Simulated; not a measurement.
# InSe: response to strain

Aim: deform InSe (equal xy, yz and zx engineering shear strains of -2 %) and compute stress, forces and field gradients with LAPW, PAW and all-electron datasets made for the crystal.

A COD entry behind a cell of this session may itself be a prediction, so a difference from it is no test against experiment.

Method: DFT PBEsol, scalar-relativistic.

### Step 1. Starting point

The structure is trigonal, space group R3m (No. 160). Conventional cell: a = 4.000 Å, b = 4.000 Å, c = 24.950 Å, α = 90.00°, β = 90.00°, γ = 120.00°. In (site symmetry 3m) has 3 Se at 2.64 Å and 1 In at 2.80 Å as nearest neighbours. Around Se (site symmetry 3m) lie 3 In at 2.64 Å.

As a file:

```cif
data_structure
_symmetry_space_group_name_H-M 'P 1'
_symmetry_Int_Tables_number 1
_cell_length_a 8.6314
_cell_length_b 8.6314
_cell_length_c 8.6314
_cell_angle_alpha 26.796
_cell_angle_beta 26.796
_cell_angle_gamma 26.796
_cell_volume 115.24
loop_
_atom_site_label
_atom_site_type_symbol
_atom_site_fract_x
_atom_site_fract_y
_atom_site_fract_z
_atom_site_occupancy
In1 In 0.00000 0.00000 0.00000 1
In2 In 0.11220 0.11220 0.11220 1
Se1 Se 0.61550 0.61550 0.61550 1
Se2 Se 0.83000 0.83000 0.83000 1
```

Atoms are numbered in the order of the input: In1, In2, Se3, Se4.

### Step 2. The deformed structure

Space group R3m before, P1 after.

### Step 3. Full-potential LAPW

The input, input.yaml:

```yaml
crystal:
  lattice:
    - [1.9052859469, 1.05153364, 8.2851230001]
    - [-2.0947133537, 1.091533633, 8.3251229931]
    - [-0.0600726933, -2.392567373, 8.3397640067]
  atoms:
    - { symbol: In, position: [0.0, 0.0, 0.0] }
    - { symbol: In, position: [0.1122, 0.1122, 0.1122] }
    - { symbol: Se, position: [0.6155, 0.6155, 0.6155] }
    - { symbol: Se, position: [0.83, 0.83, 0.83] }
kpoints:
  mp_grid: { grid: [7, 7, 7] }
  band_path:
    path:
      - [0.0, 0.0, 0.0]
      - [0.0, 0.0, -0.5]
      - [0.5, 0.5, 0.5]
      - [0.0, 0.0, 0.0]
      - [0.0, -0.5, 0.0]
      - [0.5, 0.0, 0.0]
      - [0.0, 0.0, 0.0]
      - [0.5, 0.0, 0.5]
      - [0.0, -0.5, -0.5]
    npoints: 5
scf:
  occupations: { method: fermi_dirac, width: 0.01 }
hamiltonian:
  xc: pbesol
  pseudopotentials: { kind: all_electron, lapw: { basis_error: 0.001 } }
output:
  forces: true
  stress: true
  eigenvalues: true
```

Launch:

```console
dft run input.yaml --threads 1 --pin off --max-ram 6144MiB --backend cpu --events-out ev --progress --plain --runs-dir out
```

The log of the run:

```text
LAPW: plane waves up to 8.646 Å⁻¹, error target 1.0e-3 eV per atom; small_component_spin mean_spin; Se in spheres of 1.246 Å, 24 of its electrons in bands, Dirac shells []; In in spheres of 1.344 Å, 21 of its electrons in bands, Dirac shells []
Engine: dft
Pseudopotentials: kind: all_electron
Pseudopotential: In, LAPW, valence charge 21, Koelling and Harmon's equation, gaussian nucleus
Pseudopotential: Se, LAPW, valence charge 24, Koelling and Harmon's equation, gaussian nucleus
Functional definition: PBEsol
  exchange = pbesol_x
  correlation = pbesol_c
Crystal: 4 atoms, lattice volume = 115.204 Å³
Basis set: ecut = 284.80789647217034 eV, 1277 PW (Γ), FFT grids on a1−a3, −a1+a2, a1, exchange–correlation at level 2
Bands: 54, of which v1, the nominal top of the filled ones, is band 45 counted from 1 (44 counted from 0)
Symmetry: 1 space group operations
Space group: P1 (ITA 1), of the structure as read, at distance tolerance 4.9e-5 Å
k-points: 172 of 343 (time reversal used)
Non-local potential: In, projectors of the file, none
Non-local potential: Se, projectors of the file, none
Initial density: superposition of atomic densities (chi_scale 0.1, normalization cell, long waves 29 % of neutral atoms (reshape's long-wave potential 1.29 eV rms, cloud 2.62 Å wide))
Initial wavefunctions: plane waves of lowest kinetic energy (no species holds an atomic orbital)
Functional: x = pbesol(κ = 0.804, μ = 0.12345679012345678), c = pbesol(β = 0.046)
iter 1 solved again at ethr=1.62e-3 eV; its pass at ethr=1.00e-1 eV (dr2=1.46e0 eV) is discarded
SCF iter   1: F=—  HF=-452111.088349 eV  |F-HF|=—  |Δ(HF+E_count)|=         —  Δρ=2.48e-2  dr2=1.46e0  ethr=1.62e-3  ⟨swp⟩=2.0  Hψ=58174  notcnv=0
preconditioner: auto → Resta (q_TF=auto, 2.618 Å⁻¹)  ε∞=3.1  [insulator: Δε(μ)=0.812 eV  Ē_g=14.812 eV  σ=0.010 eV  W_gap=1.00  n_scr=36 (ndim 8)  ℏωp=21.3 eV  f_vac=0.140  D(μ)=0.00/eV (n_scr^D=0)  ε∞_Penn≈3.1]
SCF iter   2: F=—  HF=-452110.695126 eV  |F-HF|=—  |Δ(HF+E_count)|=   3.93e-1  Δρ=1.15e-2  dr2=2.24e-1  ethr=1.62e-3  ⟨swp⟩=3.0  Hψ=28843  notcnv=0
SCF iter   3: F=—  HF=-452110.656574 eV  |F-HF|=—  |Δ(HF+E_count)|=   3.86e-2  Δρ=6.42e-3  dr2=7.11e-2  ethr=2.49e-4  ⟨swp⟩=2.1  Hψ=28396  notcnv=0
iter 4 solved again at ethr=3.58e-6 eV; its pass at ethr=7.90e-5 eV (dr2=3.22e-3 eV) is discarded
SCF iter   4: F=—  HF=-452110.648903 eV  |F-HF|=—  |Δ(HF+E_count)|=         —  Δρ=1.14e-3  dr2=3.21e-3  ethr=3.58e-6  ⟨swp⟩=2.0  Hψ=47545  notcnv=0
the basis was enlarged: its passes take 412.6 KiB over the memory plan, 1 of 1 planned eigensolver slots
SCF iter   5: F=—  HF=-452110.648182 eV  |F-HF|=—  |Δ(HF+E_count)|=   7.20e-4  Δρ=3.58e-4  dr2=2.53e-4  ethr=3.57e-6  ⟨swp⟩=2.0  Hψ=28380  notcnv=0
SCF iter   6: F=—  HF=-452110.648271 eV  |F-HF|=—  |Δ(HF+E_count)|=   8.93e-5  Δρ=1.64e-4  dr2=4.46e-5  ethr=2.81e-7  ⟨swp⟩=3.0  Hψ=27739  notcnv=0
SCF iter   7: F=—  HF=-452110.648320 eV  |F-HF|=—  |Δ(HF+E_count)|=   4.87e-5  Δρ=6.43e-5  dr2=8.80e-6  ethr=4.96e-8  ⟨swp⟩=3.0  Hψ=27946  notcnv=0
SCF iter   8: F=—  HF=-452110.648329 eV  |F-HF|=—  |Δ(HF+E_count)|=   8.56e-6  Δρ=1.84e-5  dr2=7.12e-7  ethr=9.77e-9  ⟨swp⟩=3.0  Hψ=28139  notcnv=0
SCF iter   9: F=—  HF=-452110.648330 eV  |F-HF|=—  |Δ(HF+E_count)|=   1.15e-6  Δρ=7.04e-6  dr2=8.74e-8  ethr=7.92e-10  ⟨swp⟩=3.0  Hψ=28156  notcnv=0
SCF iter  10: F=-452110.648330 eV  HF=-452110.648330 eV  |F-HF|=2.97e-8  |Δ(HF+E_count)|=   5.78e-8  Δρ=3.56e-6  dr2=1.91e-8  ethr=9.71e-11  ⟨swp⟩=3.0  Hψ=27959  notcnv=0
SCF 1 converged in 10 iterations: F = -452110.648330 eV  dr2 = 1.91e-8
NSCF: frozen V_eff on 41 k-points
SCF converged after 10 iterations
Free energy (F): -452110.648330 eV
Harris-Foulkes:  -452110.648330 eV  (|F-HF|=2.97e-8)
Internal energy: -452110.648330 eV  (E = F + TS)
E sigma→0 (E₀):  -452110.648330 eV
Fermi energy:    9.293458 eV
--- Per-component energies (eV) ---
  E_band       = -4458.028834
  E_kinetic    = 471078.274880
  E_xc         = -13259.507213
  E_electrostatic = -909929.415996  (all electrons and nuclei)
  E_smearing   = -0.000000  (= −TS)
  E_closure    = 0.000000  (closes the sum)
  E_atoms      = -452095.124779  (free atoms, spherical and without spin; not in F)
  Σ components = -452110.648330   (vs F -452110.648330, Δ=0.00e0)
  Basis errors (estimates in eV, not in F): energy 4.5e-4 per atom: plane waves 4.1e-4 (2.4e-4 summed), levels above the bands 0.0e0, relativity 4.3e-8, radial functions 4.0e-5, core shells 4.4e-7; eigenvalues (radial functions only) 7.9e-7; not estimated: angular momenta, meshes, grids; target (lapw.basis_error) 1.0e-3; muffin-tin radii Se 1.246 Å, In 1.344 Å
--- Forces (eV/Å), atoms counted from 1 ---
  atom   1  In     0.01651814     0.11625358     0.15558331
  atom   2  In    -0.21766200    -0.11924977    -0.17219785
  atom   3  Se    -0.04626540    -0.15095468    -0.01067524
  atom   4  Se     0.24740964     0.15395148     0.02728563
  max |Σ_I F_I| component: 4.15e-6 eV/Å
--- Stress (GPa, compression-positive) ---
        0.554100       0.717138       0.792596
        0.717138       0.498061       0.761579
        0.792596       0.761579      -0.075679
  P = ⅓ Tr σ = 0.3255 GPa (3.255 kbar)
--- Band table (eV; the first three rows and the last of 172) ---
  k-point 0: bands = ["-198.3157", "-198.3137", "-137.9913", "-137.9901", "-137.9889", "-137.9850", "-137.9596", "-137.9589", "-106.1249", "-106.1233", "-64.6639", "-64.6638", "-64.6588", "-64.6576", "-64.6398", "-64.6170", "-38.4319", "-38.4311", "-38.4290", "-38.4283", "-38.4075", "-38.4072", "-38.4052", "-38.4023", "-38.3968", "-38.3955", "-5.6667", "-5.4819", "-5.4784", "-5.3978", "-5.3959", "-5.3810", "-5.3781", "-5.2133", "-5.2064", "-5.1980", "-4.5264", "-4.0536", "2.6768", "5.6539", "7.4755", "7.7195", "7.7748", "7.8674", "7.9507", "10.8176", "11.1006", "13.3399", "13.5310", "14.1597", "14.4260", "14.6296", "16.5811", "17.6850"]
  k-point 1: bands = ["-198.3157", "-198.3137", "-137.9913", "-137.9901", "-137.9889", "-137.9850", "-137.9596", "-137.9589", "-106.1249", "-106.1233", "-64.6639", "-64.6639", "-64.6588", "-64.6576", "-64.6398", "-64.6170", "-38.4318", "-38.4311", "-38.4290", "-38.4282", "-38.4075", "-38.4072", "-38.4052", "-38.4023", "-38.3967", "-38.3955", "-5.6741", "-5.5555", "-5.4919", "-5.4695", "-5.3855", "-5.3809", "-5.3685", "-5.2445", "-5.2084", "-5.1358", "-4.2940", "-3.8642", "2.8253", "5.2669", "6.5592", "7.3552", "7.5007", "7.6912", "7.9562", "11.1709", "11.8370", "12.6789", "13.6169", "13.7075", "14.6374", "14.9705", "16.0354", "17.3879"]
  k-point 2: bands = ["-198.3157", "-198.3137", "-137.9913", "-137.9901", "-137.9889", "-137.9850", "-137.9596", "-137.9589", "-106.1249", "-106.1233", "-64.6641", "-64.6639", "-64.6588", "-64.6577", "-64.6398", "-64.6170", "-38.4318", "-38.4310", "-38.4289", "-38.4282", "-38.4075", "-38.4072", "-38.4052", "-38.4023", "-38.3967", "-38.3954", "-5.7477", "-5.6261", "-5.6009", "-5.4723", "-5.3977", "-5.3491", "-5.3389", "-5.2618", "-5.2113", "-5.0801", "-3.7797", "-3.4337", "3.0195", "4.3141", "5.3079", "7.0314", "7.0900", "7.2413", "7.9671", "10.7868", "11.1734", "12.8666", "13.3480", "13.8566", "15.4380", "15.6360", "16.0413", "16.7701"]
  k-point 171: bands = ["-198.3157", "-198.3137", "-137.9913", "-137.9901", "-137.9889", "-137.9850", "-137.9596", "-137.9589", "-106.1249", "-106.1233", "-64.6641", "-64.6640", "-64.6591", "-64.6577", "-64.6398", "-64.6170", "-38.4318", "-38.4308", "-38.4290", "-38.4280", "-38.4076", "-38.4072", "-38.4052", "-38.4024", "-38.3966", "-38.3954", "-5.8203", "-5.7191", "-5.5967", "-5.4734", "-5.4093", "-5.3214", "-5.3090", "-5.2732", "-5.2115", "-5.0471", "-3.2390", "-3.0850", "2.6747", "3.5790", "5.6362", "6.5751", "6.6381", "6.8772", "7.3636", "10.3121", "11.0066", "12.6903", "13.1061", "13.6697", "15.4386", "15.6290", "15.9180", "16.8455"]
```

Run time: 3.7 min. Hardware: 1 thread of Intel Xeon 6975P-C (Granite Rapids), shared host; peak memory 1.5 GiB.

This run gives: pressure 0.33 GPa; gap 0.29 eV, direct at Y; largest force 0.302 eV/Å.

### Step 4. PAW with frozen cores

The input, input.yaml:

```yaml
crystal:
  lattice:
    - [1.9052859469, 1.05153364, 8.2851230001]
    - [-2.0947133537, 1.091533633, 8.3251229931]
    - [-0.0600726933, -2.392567373, 8.3397640067]
  atoms:
    - { symbol: In, position: [0.0, 0.0, 0.0] }
    - { symbol: In, position: [0.1122, 0.1122, 0.1122] }
    - { symbol: Se, position: [0.6155, 0.6155, 0.6155] }
    - { symbol: Se, position: [0.83, 0.83, 0.83] }
kpoints:
  mp_grid: { grid: [7, 7, 7] }
scf:
  occupations: { method: fermi_dirac, width: 0.01 }
hamiltonian:
  xc: pbesol
  pseudopotentials: { kind: paw }
output:
  forces: true
  stress: true
  eigenvalues: true
  efg: { contact_densities: true }
```

Launch:

```console
dft run input.yaml --threads 1 --pin off --max-ram 6144MiB --backend cpu --events-out ev --progress --plain --runs-dir out
```

The log of the run:

```text
basis.fft_grid_basis auto: the FFT boxes are laid along the combinations [[1, 0, -1], [-1, 1, 0], [1, 0, 0]] of the cell's own vectors, 3.966, 4.000 and 8.566 Å long. The dense box has 27×27×60 points. Along the cell's own vectors, as sized, it would have 60×60×60, 4.94 times as many. basis.fft_grid_basis: typed keeps the cell's own vectors: state it where this run's energies or levels are differenced outside the engine with another run's, or held beside a run that keeps those vectors.
In: output.efg is read without spin–orbit coupling, which moves field gradients at and beside such atoms by some per cent and up to a factor of two; PAW files take it under magnetization.noncollinear and magnetization.spin_orbit
[... 1 set-up line as earlier in the session ...]
Pseudopotentials: kind: paw
Pseudopotential: In, paw, valence charge 13, recommended cutoff 420 eV (normal)
Pseudopotential: Se, paw, valence charge 16, recommended cutoff 420 eV (normal)
[... 3 set-up lines as earlier in the session ...]
Crystal: 4 atoms, lattice volume = 115.204 Å³
Basis set: ecut = 420 eV, 2271 PW (Γ), FFT grids on a1−a3, −a1+a2, a1, exchange–correlation on 54×54×120 points (8 copies of the dense FFT grid, shifted against one another)
Bands: 35, of which v1, the nominal top of the filled ones, is band 29 counted from 1 (28 counted from 0)
[... 2 set-up lines as earlier in the session ...]
k-points: 172 of 343 (time reversal used)
Non-local potential: In, projectors of the file, l = 0: 2, l = 1: 2, l = 2: 2, l = 3: 2
Non-local potential: Se, projectors of the file, l = 0: 2, l = 1: 2, l = 2: 3, l = 3: 1
PAW form: soft (Blöchl's): semilocal exchange-correlation on the pseudo side does not see the compensation charge
PAW frozen core: In, regenerated for the run's functional, and the local potential with it (the file was generated under x = pbe(κ = 0.804, μ = 0.2195149727645171), c = pbe(β = 0.06672455060314922))
PAW frozen core: Se, regenerated for the run's functional, and the local potential with it (the file was generated under x = pbe(κ = 0.804, μ = 0.2195149727645171), c = pbe(β = 0.06672455060314922))
PAW one-centre angular grid: In, 590 points (default); XC on 64 Gauss nodes
PAW one-centre angular grid: Se, 590 points (default); XC on 64 Gauss nodes
Initial density: superposition of atomic densities (neutral atoms: chi_scale 0, normalization atom), corrected by the library's trained network
Initial wavefunctions: pseudopotential atomic-orbital guess
[... 1 set-up line as earlier in the session ...]
SCF iter   1: F=—  HF=-21901.149937 eV  |F-HF|=—  |Δ(HF+E_count)|=         —  Δρ=4.18e-3  dr2=4.42e-2  ethr=1.77e-3  ⟨swp⟩=7.0  Hψ=25903  notcnv=0
preconditioner: auto → Resta (q_TF=auto, 2.433 Å⁻¹)  ε∞=3.4  [insulator: Δε(μ)=0.638 eV  Ē_g=13.875 eV  σ=0.010 eV  W_gap=1.00  n_scr=30 (ndim 8)  ℏωp=21.3 eV  f_vac=0.077  D(μ)=0.00/eV (n_scr^D=0)  ε∞_Penn≈3.4]
SCF iter   2: F=—  HF=-21901.138549 eV  |F-HF|=—  |Δ(HF+E_count)|=   1.14e-2  Δρ=1.55e-3  dr2=2.90e-3  ethr=7.63e-5  ⟨swp⟩=2.9  Hψ=8577  notcnv=0  defer=197
SCF iter   3: F=—  HF=-21901.138131 eV  |F-HF|=—  |Δ(HF+E_count)|=   4.18e-4  Δρ=6.54e-4  dr2=6.00e-4  ethr=5.00e-6  ⟨swp⟩=2.0  Hψ=9926  notcnv=0  defer=25
automatic band count: iteration 3 solves 34 bands in place of 35: the levels show a gap, and the empty bands left out lie too high to hold charge; the band table lists the bands solved (type scf.n_extra_bands for more)
SCF iter   4: F=—  HF=-21901.138192 eV  |F-HF|=—  |Δ(HF+E_count)|=   6.01e-5  Δρ=2.01e-4  dr2=5.69e-5  ethr=1.04e-6  ⟨swp⟩=2.0  Hψ=7813  notcnv=0  defer=25
SCF iter   5: F=—  HF=-21901.138221 eV  |F-HF|=—  |Δ(HF+E_count)|=   2.90e-5  Δρ=3.98e-5  dr2=2.39e-6  ethr=9.81e-8  ⟨swp⟩=3.0  Hψ=10811  notcnv=0  defer=25
SCF iter   6: F=—  HF=-21901.138223 eV  |F-HF|=—  |Δ(HF+E_count)|=   2.22e-6  Δρ=1.51e-5  dr2=3.24e-7  ethr=4.12e-9  ⟨swp⟩=2.0  Hψ=10811  notcnv=0  defer=25
SCF iter   7: F=-21901.138223 eV  HF=-21901.138223 eV  |F-HF|=5.12e-8  |Δ(HF+E_count)|=   2.03e-7  Δρ=4.55e-6  dr2=2.65e-8  ethr=1.72e-10  ⟨swp⟩=5.8  Hψ=24765  notcnv=0
SCF 1 converged in 7 iterations: F = -21901.138223 eV  dr2 = 2.65e-8
SCF converged after 7 iterations
Free energy (F): -21901.138223 eV
Harris-Foulkes:  -21901.138223 eV  (|F-HF|=5.12e-8)
Internal energy: -21901.138223 eV  (E = F + TS)
E sigma→0 (E₀):  -21901.138223 eV
Fermi energy:    7.545086 eV
--- Per-component energies (eV) ---
  E_band       = -910.373481
  E_kinetic    = 723.417215
  E_local      = -7846.041450  (includes V_loc(G=0)·N_el)
  E_nonlocal   = -448.437363
  E_hartree    = 3613.193016
  E_xc         = -633.081635
  E_vxc        = -395.238142  (∫ρ·V_xc dr)
  E_paw        = -11904.070883  (= ΣΔE_a)
  E_vpaw       = -170.462821  (= ΣTr[D̂ρ^β])
  E_aug_tail   = -0.001153  (compensation charges beyond the density's cutoff)
  E_ewald      = -5408.604676
  E_core_change = 2.488706  (= ΣΔE_core)
  E_smearing   = -0.000000  (= −TS)
  E_closure    = -0.000000  (closes the sum)
  Σ components = -21901.138223   (vs F -21901.138223, Δ=0.00e0)
--- Forces (eV/Å), atoms counted from 1 ---
  atom   1  In     0.01655551     0.11631396     0.15509554
  atom   2  In    -0.21777428    -0.11932748    -0.17172954
  atom   3  Se    -0.04630924    -0.15102827    -0.00962621
  atom   4  Se     0.24752875     0.15404171     0.02627566
  max |Σ_I F_I| component: 1.54e-5 eV/Å
--- Stress (GPa, compression-positive) ---
        0.541843       0.717719       0.793154
        0.717719       0.485667       0.762067
        0.793154       0.762066      -0.084754
  P = ⅓ Tr σ = 0.3143 GPa (3.143 kbar)
--- PAW observables at the nuclei: V_zz in 10²¹ V/m², potentials from the cell's mean, atoms counted from 1 ---
  atom   1  In V_zz =   -10.498924   η = 0.2179   by run symmetry: allowed
            electrostatic potential = -7935.937732 V   contact ρ = 1131365.682551 e/Å³
  atom   2  In V_zz =   -10.735791   η = 0.3316   by run symmetry: allowed
            electrostatic potential = -7935.938553 V   contact ρ = 1131365.703301 e/Å³
  atom   3  Se V_zz =    -6.045921   η = 0.2696   by run symmetry: allowed
            electrostatic potential = -4709.882690 V   contact ρ = 262403.958161 e/Å³
  atom   4  Se V_zz =    -6.411548   η = 0.1697   by run symmetry: allowed
            electrostatic potential = -4709.880924 V   contact ρ = 262403.739776 e/Å³
--- Band table (eV; the first three rows and the last of 172) ---
  k-point 0: bands = ["-40.1942", "-40.1934", "-40.1914", "-40.1906", "-40.1682", "-40.1680", "-40.1656", "-40.1628", "-40.1567", "-40.1556", "-7.4124", "-7.2294", "-7.2264", "-7.1476", "-7.1455", "-7.1295", "-7.1273", "-6.9601", "-6.9532", "-6.9441", "-6.2751", "-5.8022", "0.9295", "3.9076", "5.7265", "5.9705", "6.0259", "6.1185", "6.2018", "9.0668", "9.3521", "11.5908", "11.7818", "12.4130"]
  k-point 1: bands = ["-40.1942", "-40.1934", "-40.1913", "-40.1906", "-40.1682", "-40.1680", "-40.1656", "-40.1628", "-40.1567", "-40.1556", "-7.4203", "-7.3028", "-7.2406", "-7.2174", "-7.1344", "-7.1304", "-7.1177", "-6.9921", "-6.9553", "-6.8816", "-6.0425", "-5.6129", "1.0780", "3.5199", "4.8098", "5.6067", "5.7518", "5.9422", "6.2080", "9.4207", "10.0882", "10.9302", "11.8679", "11.9590"]
  k-point 2: bands = ["-40.1941", "-40.1933", "-40.1913", "-40.1905", "-40.1682", "-40.1680", "-40.1657", "-40.1628", "-40.1566", "-40.1555", "-7.4957", "-7.3748", "-7.3469", "-7.2194", "-7.1464", "-7.0986", "-7.0885", "-7.0098", "-6.9584", "-6.8257", "-5.5282", "-5.1823", "1.2718", "2.5659", "3.5589", "5.2828", "5.3422", "5.4922", "6.2191", "9.0380", "9.4243", "11.1181", "11.5995", "12.1078"]
  k-point 171: bands = ["-40.1942", "-40.1931", "-40.1913", "-40.1903", "-40.1682", "-40.1680", "-40.1656", "-40.1629", "-40.1566", "-40.1554", "-7.5684", "-7.4678", "-7.3424", "-7.2204", "-7.1582", "-7.0708", "-7.0587", "-7.0215", "-6.9587", "-6.7927", "-4.9874", "-4.8334", "0.9262", "1.8301", "3.8885", "4.8278", "4.8891", "5.1280", "5.6160", "8.5630", "9.2575", "10.9419", "11.3583", "11.9211"]
```

Run time: 28 s. Hardware: 1 thread of Intel Xeon 6975P-C (Granite Rapids), shared host; peak memory 0.79 GiB.

This run gives: pressure 0.31 GPa; gap on the k mesh 0.65 eV (an odd mesh misses the zone boundary); largest force 0.302 eV/Å; Vzz In1 -10.50 (η = 0.22), In2 -10.74 (η = 0.33), Se3 -6.05 (η = 0.27), Se4 -6.41 (η = 0.17) (10²¹ V/m²).

(Part 1 of 2 ends here.)
